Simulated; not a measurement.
# MoS2: Re on a Mo site, part 2 of 3

Aim: put Re on a Mo site into a supercell of MoS2 (P6_3/mmc host), relax it, and see where its spin, its levels and any extra charge sit.

DFT PBE, scalar-relativistic, plane waves, PAW. Earlier steps stand in the parts before.

## 4. The neutral defect

Contents of input.yaml:

```yaml
crystal:
  lattice:
    - [9.507, 0.0, 0.0]
    - [-4.7535, 8.233304, 0.0]
    - [0.0, 0.0, 12.324]
  atoms:
    - { symbol: Re, position: [0.1111989485, 0.2227187573, 0.2500831708], spin: 0.2 }
    - { symbol: Mo, position: [0.1102394258, 0.5556970844, 0.2500565328] }
    - { symbol: Mo, position: [0.1102710901, 0.8880572201, 0.2500886827] }
    - { symbol: Mo, position: [0.4453403928, 0.2230938026, 0.2500657767] }
    - { symbol: Mo, position: [0.445284156, 0.5557265542, 0.2500981991] }
    - { symbol: Mo, position: [0.4444450475, 0.8890516121, 0.2500755738] }
    - { symbol: Mo, position: [0.7776327281, 0.2230486421, 0.2500724787] }
    - { symbol: Mo, position: [0.7777706314, 0.5555806831, 0.2500886135] }
    - { symbol: Mo, position: [0.7777308232, 0.8879417077, 0.2500562155] }
    - { symbol: Mo, position: [0.2224001914, 0.1110273299, 0.7502910505] }
    - { symbol: Mo, position: [0.2221609764, 0.4441281553, 0.750285227] }
    - { symbol: Mo, position: [0.2224404908, 0.7777306606, 0.7502970643] }
    - { symbol: Mo, position: [0.5555718984, 0.1108331304, 0.7502983478] }
    - { symbol: Mo, position: [0.5558084716, 0.4443116366, 0.7503233474] }
    - { symbol: Mo, position: [0.5558069475, 0.777642337, 0.7503170024] }
    - { symbol: Mo, position: [0.8892869823, 0.1111927653, 0.7502803683] }
    - { symbol: Mo, position: [0.8890886057, 0.444265346, 0.750300562] }
    - { symbol: Mo, position: [0.8889722701, 0.7776044041, 0.7503162276] }
    - { symbol: S, position: [0.1113735026, 0.222116401, 0.6234775019] }
    - { symbol: S, position: [0.1113032565, 0.5554775069, 0.6234982416] }
    - { symbol: S, position: [0.1111649454, 0.8887478918, 0.6235180777] }
    - { symbol: S, position: [0.4446354944, 0.2221114086, 0.6235180669] }
    - { symbol: S, position: [0.4444663952, 0.5552868594, 0.6235484794] }
    - { symbol: S, position: [0.4446502746, 0.888648221, 0.6235627504] }
    - { symbol: S, position: [0.7778276483, 0.222005729, 0.623498983] }
    - { symbol: S, position: [0.7780070821, 0.5553945715, 0.6235560134] }
    - { symbol: S, position: [0.7780946774, 0.8889264018, 0.6235313833] }
    - { symbol: S, position: [0.2212479999, 0.1122019625, 0.1243172656], spin: 0.2 }
    - { symbol: S, position: [0.2214825365, 0.4431341602, 0.1241867883], spin: 0.2 }
    - { symbol: S, position: [0.2221325464, 0.7778526646, 0.1232615595] }
    - { symbol: S, position: [0.5555913272, 0.1112366788, 0.1232117068] }
    - { symbol: S, position: [0.5559987057, 0.4446820612, 0.1229307084] }
    - { symbol: S, position: [0.5556149516, 0.7779012145, 0.1232782833] }
    - { symbol: S, position: [0.8906472147, 0.1119966449, 0.1242839874], spin: 0.2 }
    - { symbol: S, position: [0.8885327545, 0.4446417808, 0.1229535103] }
    - { symbol: S, position: [0.8887223333, 0.7772657141, 0.1229463928] }
    - { symbol: S, position: [0.1113685336, 0.2221150232, 0.8770856964] }
    - { symbol: S, position: [0.1113216997, 0.5554636331, 0.8770784492] }
    - { symbol: S, position: [0.1112122469, 0.8887637556, 0.8770847689] }
    - { symbol: S, position: [0.4446238066, 0.2220658962, 0.877087991] }
    - { symbol: S, position: [0.4444312753, 0.5552759385, 0.877057405] }
    - { symbol: S, position: [0.444632258, 0.8886642191, 0.8770567089] }
    - { symbol: S, position: [0.7778569963, 0.2219973333, 0.877067128] }
    - { symbol: S, position: [0.7780282968, 0.555386371, 0.8770564723] }
    - { symbol: S, position: [0.7781177082, 0.8889698227, 0.8770633181] }
    - { symbol: S, position: [0.2213250408, 0.1122321637, 0.3758369008], spin: 0.2 }
    - { symbol: S, position: [0.2214263591, 0.4431136914, 0.3759929679], spin: 0.2 }
    - { symbol: S, position: [0.2221272663, 0.7778191835, 0.3768926116] }
    - { symbol: S, position: [0.5555774263, 0.111257456, 0.3769173474] }
    - { symbol: S, position: [0.5559642806, 0.4446633207, 0.3771963499] }
    - { symbol: S, position: [0.5555867862, 0.7779078023, 0.3768546511] }
    - { symbol: S, position: [0.8906178801, 0.1120083311, 0.3758556268], spin: 0.2 }
    - { symbol: S, position: [0.8885609241, 0.4446997479, 0.3772058786] }
    - { symbol: S, position: [0.8886637057, 0.7772988319, 0.3771816106] }
magnetization:
  spin_polarized: true
basis:
  ecutwfc: 420
  fft_grid_basis: typed
kpoints:
  mp_grid: { grid: [3, 3, 1] }
hamiltonian:
  xc: pbe
  pseudopotentials: { kind: paw }
scf:
  occupations: { method: gaussian, width: 0.05 }
output:
  forces: true
  stress: false
  eigenvalues: true
  bader: true
  write_density: true
  volumetric_format: npy
  populations: true
```

Started as:

```bash
dft run input.yaml --threads 8 --pin off --max-ram 16384MiB --backend cpu --events-out ev --progress --plain --runs-dir out
```

The log of the run:

```text
Warning: RAYON_NUM_THREADS=8 ignored (pool sized by the plan → 8); use --threads N
[... 10 set-up lines as earlier in the session ...]
Crystal: 54 atoms, lattice volume = 964.649 Å³
Basis set: ecut = 420 eV, 18809 PW (Γ), exchange–correlation on 128×128×180 points (8 copies of the dense FFT grid, shifted against one another)
Bands: 290, of which v1, the nominal top of the filled ones, is band 235 counted from 1 (234 counted from 0)
[... 2 set-up lines as earlier in the session ...]
Magnetic group: BNS 1.1 (UNI 1), of the structure as read, at distance tolerance 9.9e-5 Å
k-points: 5 of 9 (time reversal used)
[... 7 set-up lines as earlier in the session ...]
Starting moments: Σ|m| = 1.4 μB on 7 of 54 sites
[... 2 set-up lines as earlier in the session ...]
SCF iter   1: F=—  HF=-127661.645526 eV  |F-HF|=—  |Δ(HF+E_count)|=         —  Δρ=4.48e-2 (↑4.41e-2 ↓4.48e-2)  dr2=1.31e2  dr2_m=4.07e-2  M=0.211 μB ∫|m|=0.237 μB  β_m=0.30  ethr=3.10e-3  ⟨swp⟩=6.0  Hψ=11310  notcnv=0
Mixer restart at iter 1: flushing history
preconditioner: auto → Kerker (q_TF=auto, 2.419 Å⁻¹)  [metal: Δε(μ)=0.020 eV  Ē_g=8.599 eV  σ=0.050 eV  W_gap=0.22  n_scr=224 (ndim 8)  ℏωp=21.6 eV  f_vac=0.001  D(μ)=15.35/eV (n_scr^D=84)]
spin=Collinear: Kerker preconditioning applied to the charge; magnetization (m = ρ↑ − ρ↓) channel mixes plain (no charge-response kernel on spin).
SCF iter   2: F=—  HF=-127645.591485 eV  |F-HF|=—  |Δ(HF+E_count)|=    1.61e1  Δρ=2.49e-2 (↑2.44e-2 ↓2.49e-2)  dr2=3.75e1  dr2_m=2.04e-2  M=0.218 μB ∫|m|=0.236 μB  β_m=0.45  ethr=3.10e-3  ⟨swp⟩=3.0  Hψ=5186  notcnv=0  defer=466
[... 16 lines left out ...]
SCF iter  19: F=—  HF=-127639.867761 eV  |F-HF|=—  |Δ(HF+E_count)|=   8.31e-8  Δρ=1.39e-6 (↑1.39e-6 ↓1.37e-6)  dr2=2.28e-7  dr2_m=5.72e-11  M=-0.000 μB ∫|m|=0.000 μB  β_m=0.74  ethr=1.44e-10  ⟨swp⟩=2.0  Hψ=3383  notcnv=0  defer=462
SCF iter  20: F=—  HF=-127639.867761 eV  |F-HF|=—  |Δ(HF+E_count)|=   3.27e-8  Δρ=1.19e-6 (↑1.19e-6 ↓1.19e-6)  dr2=1.52e-7  dr2_m=8.10e-12  M=-0.000 μB ∫|m|=0.000 μB  β_m=0.65  ethr=4.85e-11  ⟨swp⟩=2.0  Hψ=4154  notcnv=0  defer=462
SCF iter  21: F=-127639.867761 eV  HF=-127639.867761 eV  |F-HF|=3.85e-8  |Δ(HF+E_count)|=   3.65e-9  Δρ=7.07e-7 (↑7.07e-7 ↓6.92e-7)  dr2=4.92e-8  dr2_m=1.91e-12  M=-0.000 μB ∫|m|=0.000 μB  ethr=2.13e-11  ⟨swp⟩=9.6  Hψ=14146  notcnv=0
SCF 1 converged in 21 iterations: F = -127639.867761 eV  dr2 = 4.92e-8
WARN: the starting moments were not kept: the SCF closed with an absolute magnetisation of 9.0e-6 μB, where they sum to 1.4 μB in size (7 sites). That is at most 0.1 of that sum. Measured as dr2_m measures the in/out step, that magnetisation stands 1.8e-12 eV from none, at or under the dr2_threshold of 1.0e-7 eV: it is no larger than a step whose dr2_m would equal this threshold. The system may hold no moment; this SCF shows only that its start led to no more than that. To try another start: raise the starting moments (crystal.atoms[].spin, magnetization.per_species, magnetization.initial_magnetization, or on a non-collinear deck that types none of these the spinor_matrix: blocks that start its atoms; where the total moment is fixed, keep their sum and leave initial_magnetization as it is; typed ones take the place of any that the run laid by itself, positive ones on a crystal's lanthanoids without a Hubbard term where scf.initial_density.shell_occupations: [] is typed) or, if the notice of its spin-set hold's release reads "site moments contracting" or "site moments show no strong build", lengthen the hold (scf.mixing.spin_hold: { on: { confirm: 4 } }). Each may lead to a state that holds a moment. A second SCF, from the converged charge density, with the starting moments and any scf.initial_density.shell_occupations laid on it anew, would have followed, and was not run: the deck does not ask for one (magnetization.retry_lost_moments is false, the default). To let it run, set magnetization.retry_lost_moments: true and run the deck again, where that key's refused combinations let it; where memory then withholds it, that run's warning says so.
SCF converged after 21 iterations
Magnetization: -0.0000 μB (234.5000 up, 234.5000 down)
Absolute magnetization: 0.0000 μB (∫|ρ↑−ρ↓|, with the PAW one-centre terms)
Spin contamination: 0.0000 ħ² per cell (⟨S²⟩ above its minimum at these occupations)
Per-site moments (μB) at R_I (Å): [(-1.5180000685417927e-6, 0.9848405783040295), (-1.6740713592447351e-7, 0.9922039091165512), (-2.72274568315392e-7, 0.9919143086257134), (-1.459129396279456e-7, 0.9919416203146358), (-2.9481120543701586e-7, 0.9922823090127444), (-1.5213233861901878e-7, 0.9926263368965201), (-2.8693185609798435e-7, 0.9919639271871696), (-7.39445240626509e-8, 0.9921594191517477), (-1.5150503821895014e-7, 0.9919404846116139), (-3.3345867672162354e-8, 0.9922485377096812), (-4.9600127929127266e-8, 0.9919939161213106), (-1.2935979852665268e-7, 0.9922831569269362), (-1.379491653832748e-7, 0.9922231243861551), (-1.5671586819047482e-7, 0.9923049072837092), (-1.2140856259788892e-7, 0.9922267689558745), (-4.35286384509185e-8, 0.9921863249637536), (-1.3807530420180673e-7, 0.992280700815173), (-1.7585274535425505e-7, 0.9923240054023068), (-3.3925801111571016e-8, 0.9920143428070494), (-2.8963783767791418e-8, 0.9924502239033804), (-2.5314242367758282e-8, 0.9924494572284359), (-2.6874084884002613e-8, 0.9924475026722335), (-2.6319101281874924e-8, 0.9925379636057501), (-1.3355827709478774e-8, 0.9922231243861551), (-2.7052597724283505e-8, 0.9926005382729797), (-9.866048091583256e-9, 0.992319165470735), (-2.543782513452337e-8, 0.9924237492029552), (-1.449984418524958e-8, 0.9848405783040295), (-9.32398666268766e-9, 0.9848825510142438), (-2.8160348371095177e-8, 0.9922234099093052), (-2.7835196842711008e-8, 0.9922705812209008), (-4.640438820990285e-8, 0.9920047353922294), (-2.6958765781872355e-8, 0.9921923762109479), (-1.4142502364895404e-8, 0.984915089703795), (-4.597156783908474e-8, 0.9919639271871696), (-4.520087356854789e-8, 0.9919267185513119), (-3.377679041069766e-8, 0.9919939161213106), (-2.8249050910623678e-8, 0.992387368698514), (-2.4905302343032737e-8, 0.9924738630186022), (-2.6679195123944557e-8, 0.9923909916704937), (-2.6233361115032898e-8, 0.9925641758003251), (-1.1999351092683376e-8, 0.99225688961631), (-2.63472065435961e-8, 0.9925207443952078), (-9.339269270125715e-9, 0.992280700815173), (-2.54709601884923e-8, 0.9923519011230932), (-1.4783326955643119e-8, 0.9849212342973939), (-9.298303763022124e-9, 0.9848739955849442), (-2.6720343565475507e-8, 0.99221935712438), (-2.7115033347096995e-8, 0.9922535854151175), (-4.541986938180273e-8, 0.9919416203146358), (-2.52783751401709e-8, 0.992287097681628), (-1.2491652467532098e-8, 0.9849024701464447), (-4.429753046756936e-8, 0.9921594191517477), (-4.465859653130349e-8, 0.9919143086257134)]
Free energy (F): -127639.867761 eV
Harris-Foulkes:  -127639.867761 eV  (|F-HF|=3.85e-8)
Internal energy: -127639.834509 eV  (E = F + TS)
E sigma→0 (E₀):  -127639.851135 eV
Entropy (-TS):   -0.033251 eV (-0.616 meV/atom)
Fermi energy:    11.827683 eV
--- Per-component energies (eV) ---
  E_band       = -2875.320573
  E_kinetic    = 11911.590927
  E_local      = -35614.980112  (includes V_loc(G=0)·N_el)
  E_nonlocal   = 3493.324091
  E_hartree    = 13730.908186
  E_xc         = -7034.621363
  E_vxc        = -7366.834008  (∫ρ·V_xc dr)
  E_paw        = -84685.888400  (= ΣΔE_a)
  E_vpaw       = -2760.221443  (= ΣTr[D̂ρ^β])
  E_aug_tail   = 0.000629  (compensation charges beyond the density's cutoff)
  E_ewald      = -29440.168468
  E_smearing   = -0.033251  (= −TS)
  E_closure    = 0.000000  (closes the sum)
  Σ components = -127639.867761   (vs F -127639.867761, Δ=0.00e0)
--- Forces (eV/Å), atoms counted from 1 ---
  atom   1  Re    -0.00331414     0.00010705     0.00094934
  atom   2  Mo    -0.00779334    -0.00227641     0.00595864
  atom   3  Mo    -0.00628763    -0.00477778    -0.00102599
  atom   4  Mo     0.00181487     0.00723473    -0.00247341
  atom   5  Mo     0.01938646     0.00137384    -0.00598578
  atom   6  Mo    -0.00213206    -0.00187528    -0.00158809
  atom   7  Mo     0.00656903     0.01053681     0.00147681
  atom   8  Mo    -0.01088779     0.00333298    -0.00449154
  atom   9  Mo     0.00119253    -0.00544047     0.00249424
  atom  10  Mo    -0.01302862     0.00573779    -0.00008720
  atom  11  Mo     0.02165607     0.00716600    -0.00079912
  atom  12  Mo     0.01218737    -0.00604688    -0.00099006
  atom  13  Mo     0.01531952    -0.00737693    -0.00134103
  atom  14  Mo    -0.01277413    -0.00461844    -0.00439816
  atom  15  Mo    -0.02132113     0.00533375    -0.00324916
  atom  16  Mo    -0.00162914    -0.01410470    -0.00087064
  atom  17  Mo    -0.00769201     0.00506136    -0.00337612
  atom  18  Mo     0.01166565     0.00466533    -0.00331373
  atom  19  S     -0.00337750    -0.00218199    -0.00288217
  atom  20  S     -0.00028816    -0.00126325    -0.00316710
  atom  21  S      0.00610960     0.00347770    -0.00251739
  atom  22  S     -0.00100048    -0.00239193    -0.00491986
  atom  23  S      0.00448851     0.00648177    -0.00180119
  atom  24  S     -0.00392099     0.00202265    -0.00573978
  atom  25  S      0.00434029     0.00249662    -0.00101829
  atom  26  S     -0.00406647    -0.00010525    -0.00057500
  atom  27  S     -0.00451299    -0.00462156    -0.00508850
  atom  28  S     -0.00866742     0.00418043    -0.01751249
  atom  29  S      0.00170882    -0.02566243    -0.01455207
  atom  30  S      0.00522351     0.00180029    -0.01003926
  atom  31  S     -0.00273918    -0.00218522    -0.00672999
  atom  32  S     -0.00342117     0.00391401    -0.00252362
  atom  33  S     -0.00406492    -0.00355315    -0.01100184
  atom  34  S      0.01208572     0.01017537    -0.01745187
  atom  35  S      0.00211694     0.00297999    -0.01202554
  atom  36  S     -0.00522779     0.00517064    -0.01020405
  atom  37  S     -0.00363665    -0.00197446     0.00189801
  atom  38  S     -0.00167593    -0.00067681     0.00330349
  atom  39  S      0.00331397     0.00341360     0.00070328
  atom  40  S     -0.00273725    -0.00058820     0.00381400
  atom  41  S      0.00460213     0.00612822     0.00211491
  atom  42  S     -0.00235079     0.00124693     0.00221542
  atom  43  S      0.00260183     0.00232942     0.00214818
  atom  44  S     -0.00459686     0.00012329     0.00154178
  atom  45  S     -0.00442646    -0.00506542     0.00593990
  atom  46  S     -0.01419743     0.00257031     0.01994300
  atom  47  S      0.00332346    -0.02347346     0.01306251
  atom  48  S      0.00472285     0.00310692     0.01095351
  atom  49  S     -0.00071385    -0.00339790     0.01061234
  atom  50  S     -0.00016875     0.00357628     0.01085217
  atom  51  S      0.00000802    -0.00126108     0.01600412
  atom  52  S      0.01467390     0.00728331     0.01941742
  atom  53  S      0.00366528    -0.00198387     0.01155117
  atom  54  S     -0.00012485     0.00387501     0.01678494
  max |Σ_I F_I| component: 8.40e-7 eV/Å
--- Band table (eV; the first three rows and the last of 10) ---
[... 4 lines left out ...]
--- Löwdin populations: 54 sites ---
  site symbol       q [e]    m [muB]
     0     Re     14.4571    -0.0000
     1     Mo     13.6849    -0.0000
     2     Mo     13.6847    -0.0000
     3     Mo     13.6847    -0.0000
     4     Mo     13.6847    -0.0000
     5     Mo     13.6863    -0.0000
     6     Mo     13.6848    -0.0000
     7     Mo     13.6795    -0.0000
     8     Mo     13.6846    -0.0000
     9     Mo     13.6803    -0.0000
    10     Mo     13.6803    -0.0000
    11     Mo     13.6796    -0.0000
    12     Mo     13.6796    -0.0000
    13     Mo     13.6796    -0.0000
    14     Mo     13.6794    -0.0000
    15     Mo     13.6803    -0.0000
    16     Mo     13.6798    -0.0000
    17     Mo     13.6797    -0.0000
    18      S      6.0695    -0.0000
    19      S      6.0701    -0.0000
    20      S      6.0702    -0.0000
    21      S      6.0699    -0.0000
    22      S      6.0704    -0.0000
    23      S      6.0682    -0.0000
    24      S      6.0703    -0.0000
    25      S      6.0674    -0.0000
    26      S      6.0701    -0.0000
    27      S      6.0560    -0.0000
    28      S      6.0552    -0.0000
    29      S      6.0593    -0.0000
    30      S      6.0592    -0.0000
    31      S      6.0583    -0.0000
    32      S      6.0593    -0.0000
    33      S      6.0559    -0.0000
    34      S      6.0579    -0.0000
    35      S      6.0577    -0.0000
    36      S      6.0694    -0.0000
    37      S      6.0701    -0.0000
    38      S      6.0702    -0.0000
    39      S      6.0699    -0.0000
    40      S      6.0704    -0.0000
    41      S      6.0682    -0.0000
    42      S      6.0702    -0.0000
    43      S      6.0674    -0.0000
    44      S      6.0700    -0.0000
    45      S      6.0561    -0.0000
    46      S      6.0553    -0.0000
    47      S      6.0593    -0.0000
    48      S      6.0592    -0.0000
    49      S      6.0581    -0.0000
    50      S      6.0592    -0.0000
    51      S      6.0560    -0.0000
    52      S      6.0580    -0.0000
    53      S      6.0576    -0.0000
  spilling = 0.007805 (of n_electrons = 469.000000)
--- Bader charges: 54 sites ---
  site symbol  charge [e]  shift [e]    m [muB]
     0     Re      0.9907     0.0057     0.0000
     1     Mo      1.2442     0.0020     0.0000
     2     Mo      1.2442     0.0020     0.0000
     3     Mo      1.2442     0.0020     0.0000
     4     Mo      1.2441     0.0020     0.0000
     5     Mo      1.2283     0.0020     0.0000
     6     Mo      1.2442     0.0020     0.0000
     7     Mo      1.2305     0.0020     0.0000
     8     Mo      1.2443     0.0020     0.0000
     9     Mo      1.2311     0.0020     0.0000
    10     Mo      1.2316     0.0020     0.0000
    11     Mo      1.2317     0.0020     0.0000
    12     Mo      1.2319     0.0020     0.0000
    13     Mo      1.2319     0.0020     0.0000
    14     Mo      1.2319     0.0020     0.0000
    15     Mo      1.2312     0.0020     0.0000
    16     Mo      1.2317     0.0020     0.0000
    17     Mo      1.2320     0.0020     0.0000
    18      S     -0.6246     0.0010     0.0000
    19      S     -0.6243     0.0010     0.0000
    20      S     -0.6243     0.0010     0.0000
    21      S     -0.6242     0.0010     0.0000
    22      S     -0.6244     0.0010     0.0000
    23      S     -0.6233     0.0010     0.0000
    24      S     -0.6243     0.0010     0.0000
    25      S     -0.6224     0.0010     0.0000
    26      S     -0.6243     0.0010     0.0000
    27      S     -0.5676     0.0016     0.0000
    28      S     -0.5673     0.0016     0.0000
    29      S     -0.6152     0.0010     0.0000
    30      S     -0.6151     0.0010     0.0000
    31      S     -0.6118     0.0010     0.0000
    32      S     -0.6151     0.0010     0.0000
    33      S     -0.5676     0.0016     0.0000
    34      S     -0.6118     0.0010     0.0000
    35      S     -0.6118     0.0010     0.0000
    36      S     -0.6246     0.0010     0.0000
    37      S     -0.6243     0.0010     0.0000
    38      S     -0.6243     0.0010     0.0000
    39      S     -0.6243     0.0010     0.0000
    40      S     -0.6244     0.0010     0.0000
    41      S     -0.6233     0.0010     0.0000
    42      S     -0.6243     0.0010     0.0000
    43      S     -0.6225     0.0010     0.0000
    44      S     -0.6244     0.0010     0.0000
    45      S     -0.5677     0.0016     0.0000
    46      S     -0.5673     0.0016     0.0000
    47      S     -0.6152     0.0010     0.0000
    48      S     -0.6152     0.0010     0.0000
    49      S     -0.6119     0.0010     0.0000
    50      S     -0.6152     0.0010     0.0000
    51      S     -0.5676     0.0016     0.0000
    52      S     -0.6118     0.0010     0.0000
    53      S     -0.6119     0.0010     0.0000
  estimated error of the sums over rays = 9.1e-4 e
```

It took 5 min on 8 threads of Intel Xeon Platinum 8175M at 2.50GHz (Skylake/Cascade Lake), shared host; peak memory 9.6 GiB.

Density of the defect cell less that of the perfect one in a lattice plane of the grid's cell (edges 9.51 and 12.32 Å, at 0.222 of the third edge), which holds Re and Mo and S.

Ten even steps from ' ' (-54.80 × 10⁻³ e/Å³) to '@' (282.03 × 10⁻³ e/Å³):
```
....................................
....................................
....................................
....................................
....................................
....................................
....................................
....::..........::..........::......
....................................
....................................
....................................
....................................
::::--::::::........................
--==@@----::....::::......::::....::
--@@##@@--::..  ..::......::..  ..::
--==@@----::..  ..::......::..  ..::
::::--::::::........................
....................................
....................................
....................................
```
Columns run along the first of these edges and rows up along the second, over one cell in 18 and 20 even steps from the bottom left corner. Atoms in the plane (fractional): Re at (0.11, 0.25), Mo at (0.45, 0.25), Mo at (0.78, 0.25), S at (0.11, 0.62), S at (0.44, 0.62), S at (0.78, 0.62), S at (0.11, 0.88), S at (0.44, 0.88), S at (0.78, 0.88).

(Continued in part 3 of 3.)
